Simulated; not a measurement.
# Cu: response to strain

Aim: deform Cu (equal xy, yz and zx engineering shear strains of +1 %) and compute stress, forces and field gradients with LAPW, PAW and all-electron datasets made for the crystal.

Program: an electronic-structure code. Level of theory: DFT PBEsol, scalar-relativistic. These are calculated values, not measurements.

**1. The system as given**

Symmetry: Fm-3m, No. 225, cubic system. Conventional cell: a = 3.615 Å, b = 3.615 Å, c = 3.615 Å, α = 90.00°, β = 90.00°, γ = 90.00°. Around Cu (site symmetry m-3m) lie 12 Cu at 2.56 Å.

As a file:

```
CELL_PARAMETERS angstrom
0.00000 1.80750 1.80750
1.80750 0.00000 1.80750
1.80750 1.80750 0.00000
ATOMIC_POSITIONS crystal
Cu 0.00000 0.00000 0.00000
```

**2. After the deformation**

Space group Fm-3m before, R-3m after.

**3. Full-potential LAPW**

The input, input.yaml:

```yaml
crystal:
  lattice:
    - [0.018075, 1.8165375, 1.8165375]
    - [1.8165375, 0.018075, 1.8165375]
    - [1.8165375, 1.8165375, 0.018075]
  atoms:
    - { symbol: Cu, position: [0.0, 0.0, 0.0] }
kpoints:
  mp_grid: { grid: [17, 17, 17] }
  band_path:
    path:
      - [0.0, 0.0, 0.0]
      - [0.5, 0.5, 0.5]
      - [0.247543133, 0.5, 0.752456867]
      - [-0.247543133, 0.247543133, 0.5]
      - [0.0, 0.0, 0.5]
      - [0.0, 0.0, 0.0]
      - [-0.3737715665, 0.0, 0.3737715665]
      - [0.0, 0.3737715665, 0.6262284335]
      - [0.0, 0.5, 0.5]
    npoints: 5
scf:
  occupations: { method: fermi_dirac, width: 0.03 }
hamiltonian:
  xc: pbesol
  pseudopotentials: { kind: all_electron, lapw: { basis_error: 0.00025 } }
output:
  forces: true
  stress: true
  eigenvalues: true
```

Command:

```sh
> dft run input.yaml --threads 1 --pin off --max-ram 3072MiB --backend cpu --events-out ev --progress --plain --runs-dir out
```

The log of the run, shortened:

```text
LAPW: plane waves up to 9.510 Å⁻¹, error target 2.5e-4 eV per atom; small_component_spin mean_spin; Cu in spheres of 1.272 Å, 19 of its electrons in bands, Dirac shells []
[...]
Pseudopotentials: kind: all_electron
Pseudopotential: Cu, LAPW, valence charge 19, Koelling and Harmon's equation, gaussian nucleus
Functional definition: PBEsol
[...]
Crystal: 1 atoms, lattice volume = 11.810 Å³
Basis set: ecut = 344.5866958720244 eV, 169 PW (Γ), exchange–correlation at level 2
Bands: 14, of which v1, the nominal top of the filled ones, is band 10 counted from 1 (9 counted from 0)
Symmetry: 12 space group operations
Space group: R-3m (ITA 166), of the structure as read, at distance tolerance 2.3e-5 Å
k-points: 489 of 4913
[...]
SCF iter   1: F=—  HF=-44998.870494 eV  |F-HF|=—  |Δ(HF+E_count)|=         —  Δρ=4.87e-2  dr2=1.32e-1  ethr=6.91e-4  ⟨swp⟩=2.6  Hψ=48778  notcnv=0
[...]
SCF iter   7: F=-44997.886800 eV  HF=-44997.886800 eV  |F-HF|=3.47e-8  |Δ(HF+E_count)|=   3.18e-8  Δρ=4.76e-6  dr2=1.79e-9  ethr=3.54e-10  ⟨swp⟩=2.6  Hψ=19114  notcnv=0
[...]
NSCF: frozen V_eff on 41 k-points
SCF converged after 7 iterations
Free energy (F): -44997.886800 eV
[...]
E sigma→0 (E₀):  -44997.886377 eV
Entropy (-TS):   -0.000847 eV (-0.847 meV/atom)
Fermi energy:    16.487024 eV
[...]
--- Forces (eV/Å), atoms counted from 1 ---
  atom   1  Cu    -0.00000000    -0.00000000    -0.00000000
[...]
--- Stress (GPa, compression-positive) ---
       -6.626885      -0.800093      -0.800093
       -0.800093      -6.626885      -0.800093
       -0.800093      -0.800093      -6.626885
  P = ⅓ Tr σ = -6.6269 GPa (-66.269 kbar)
--- Band table (eV; the first three rows and the last of 489) ---
  k-point 0: bands = ["-95.8364", "-53.3029", "-53.3029", "-53.2998", "6.9828", "13.3604", "13.4386", "13.4386", "14.2579", "14.2579", "38.9526", "41.1589", "41.8425", "41.8425"]
[...]
```

Wall time 38 s (1 thread of Arm Neoverse V2, shared host); peak memory 0.64 GiB.

This run gives: pressure -6.63 GPa; no gap.

**4. PAW on the default files**

The input, input.yaml:

```yaml
crystal:
  lattice:
    - [0.018075, 1.8165375, 1.8165375]
    - [1.8165375, 0.018075, 1.8165375]
    - [1.8165375, 1.8165375, 0.018075]
  atoms:
    - { symbol: Cu, position: [0.0, 0.0, 0.0] }
kpoints:
  mp_grid: { grid: [17, 17, 17] }
scf:
  occupations: { method: fermi_dirac, width: 0.03 }
hamiltonian:
  xc: pbesol
  pseudopotentials: { kind: paw }
output:
  forces: true
  stress: true
  eigenvalues: true
  efg: { contact_densities: true }
```

Command:

```sh
> dft run input.yaml --threads 1 --pin off --max-ram 3072MiB --backend cpu --events-out ev --progress --plain --runs-dir out
```

The log of the run, shortened:

```text
[...]
Pseudopotentials: kind: paw
Pseudopotential: Cu, paw, valence charge 19, recommended cutoff 420 eV (normal)
[... 1 set-up line as earlier in the session ...]
[...]
Crystal: 1 atoms, lattice volume = 11.810 Å³
Basis set: ecut = 420 eV, 259 PW (Γ), exchange–correlation on 36×36×36 points (8 copies of the dense FFT grid, shifted against one another)
Bands: 14, of which v1, the nominal top of the filled ones, is band 10 counted from 1 (9 counted from 0)
[... 2 set-up lines as earlier in the session ...]
k-points: 489 of 4913
[...]
SCF iter   1: F=—  HF=-6588.767849 eV  |F-HF|=—  |Δ(HF+E_count)|=         —  Δρ=2.17e-2  dr2=2.91e-2  ethr=1.77e-3  ⟨swp⟩=5.3  Hψ=34806  notcnv=0
[...]
SCF iter   6: F=-6588.761161 eV  HF=-6588.761161 eV  |F-HF|=1.82e-12  |Δ(HF+E_count)|=   1.15e-9  Δρ=3.24e-7  dr2=5.33e-12  ethr=6.19e-12  ⟨swp⟩=2.6  Hψ=22962  notcnv=0
[...]
SCF converged after 6 iterations
Free energy (F): -6588.761161 eV
[...]
E sigma→0 (E₀):  -6588.760738 eV
Entropy (-TS):   -0.000845 eV (-0.845 meV/atom)
Fermi energy:    16.647843 eV
[...]
--- Forces (eV/Å), atoms counted from 1 ---
  atom   1  Cu     0.00000000     0.00000000    -0.00000000
[...]
--- Stress (GPa, compression-positive) ---
       -6.624101      -0.802384      -0.802384
       -0.802384      -6.624101      -0.802384
       -0.802384      -0.802384      -6.624101
  P = ⅓ Tr σ = -6.6241 GPa (-66.241 kbar)
--- PAW observables at the nuclei: V_zz in 10²¹ V/m², potentials from the cell's mean, atoms counted from 1 ---
  atom   1  Cu V_zz =    +0.096769   η = 0.0000   by run symmetry: allowed
            electrostatic potential = -3761.390482 V   contact ρ = 147256.192716 e/Å³
--- Band table (eV; the first three rows and the last of 489) ---
  k-point 0: bands = ["-95.6792", "-53.1425", "-53.1425", "-53.1389", "7.1376", "13.5196", "13.5975", "13.5975", "14.4175", "14.4175", "39.1165", "41.2308", "41.9057", "41.9057"]
[...]
```

Run time: 4.9 s. Hardware: 1 thread of Arm Neoverse V2, shared host; peak memory 0.38 GiB.

In short: pressure -6.62 GPa; no gap; Vzz Cu 0.10 (η = 0.00) (10²¹ V/m²).

**5. All-electron PAW on datasets made for the crystal**

Changes to input.yaml since step 4:

```diff
@@ -13,3 +13,3 @@
   xc: pbesol
-  pseudopotentials: { kind: paw }
+  pseudopotentials: { kind: all_electron, datasets: crystal }
 output:
```

Command:

```sh
> dft run input.yaml --threads 1 --pin off --max-ram 3072MiB --backend cpu --events-out ev --progress --plain --runs-dir out
```

The log of the run, shortened:

```text
[...]
[... 1 set-up line as earlier in the session ...]
Pseudopotential: Cu, paw, valence charge 19, recommended cutoff 300 eV (normal), Koelling and Harmon's equation, gaussian nucleus
[... 1 set-up line as earlier in the session ...]
[...]
Crystal: 1 atoms, lattice volume = 11.810 Å³
Basis set: ecut = 300 eV, 137 PW (Γ), exchange–correlation on 30×30×30 points (8 copies of the dense FFT grid, shifted against one another)
Bands: 10, of which v1, the nominal top of the filled ones, is band 6 counted from 1 (5 counted from 0)
[... 2 set-up lines as earlier in the session ...]
k-points: 489 of 4913
[...]
SCF iter   1: F=—  HF=-44998.827371 eV  |F-HF|=—  |Δ(HF+E_count)|=         —  Δρ=2.00e-1  dr2=3.68e0  ethr=3.32e-2  ⟨swp⟩=2.0  Hψ=28097  notcnv=0
[...]
Fermi energy:    16.487143 eV
[...]
  The terms above E_closure are by the made datasets' own strengths, without shells solved beside the bands.
--- Forces (eV/Å), atoms counted from 1 ---
  atom   1  Cu     0.00000000     0.00000000     0.00000000
[...]
--- Stress (GPa, compression-positive) ---
       -6.627210      -0.800334      -0.800334
       -0.800334      -6.627210      -0.800334
       -0.800334      -0.800334      -6.627210
  P = ⅓ Tr σ = -6.6272 GPa (-66.272 kbar)
  It holds what live shells' own plane waves past their cutoff add
--- PAW observables at the nuclei: V_zz in 10²¹ V/m², potentials from the cell's mean, atoms counted from 1 ---
  atom   1  Cu V_zz =    +0.102249   η = 0.0000   by run symmetry: allowed
            electrostatic potential = -3759.902434 V   contact ρ = 147326.580682 e/Å³
--- Band table (eV; the first three rows and the last of 489) ---
  k-point 0: bands = ["6.9829", "13.3606", "13.4390", "13.4390", "14.2580", "14.2580", "38.9526", "41.1589"]
[...]
```

It took 17 s on 1 thread of Arm Neoverse V2, shared host; peak memory 0.53 GiB.

In short: pressure -6.63 GPa; no gap; Vzz Cu 0.10 (η = 0.00) (10²¹ V/m²).

**6. Side by side**

Stress (GPa, compression positive):

```
          method     xx     yy     zz     yz     xz     xy
            LAPW  -6.63  -6.63  -6.63  -0.80  -0.80  -0.80
             PAW  -6.62  -6.62  -6.62  -0.80  -0.80  -0.80
crystal datasets  -6.63  -6.63  -6.63  -0.80  -0.80  -0.80
```

| method | pressure (GPa) | Vzz Cu (10²¹ V/m²) | SCF cycles, all passes |
| --- | --- | --- | --- |
| LAPW | -6.63 | – | 7 |
| PAW | -6.62 | 0.10 | 6 |
| crystal datasets | -6.63 | 0.10 | 9 |

**7. Summary of results**

```
                                 quantity                                              value
                                 pressure  LAPW -6.63, PAW -6.62, crystal datasets -6.63 GPa
largest shear or deviatoric stress (LAPW)                                           0.80 GPa
```

In words: The largest part of the stress beyond the pressure is 0.80 GPa in size. No run of the undeformed cell stands beside it, so the pressure holds what the given cell had before the change. PAW: stress within 0.01 GPa of LAPW. Crystal datasets: stress within 0.01 GPa of LAPW.
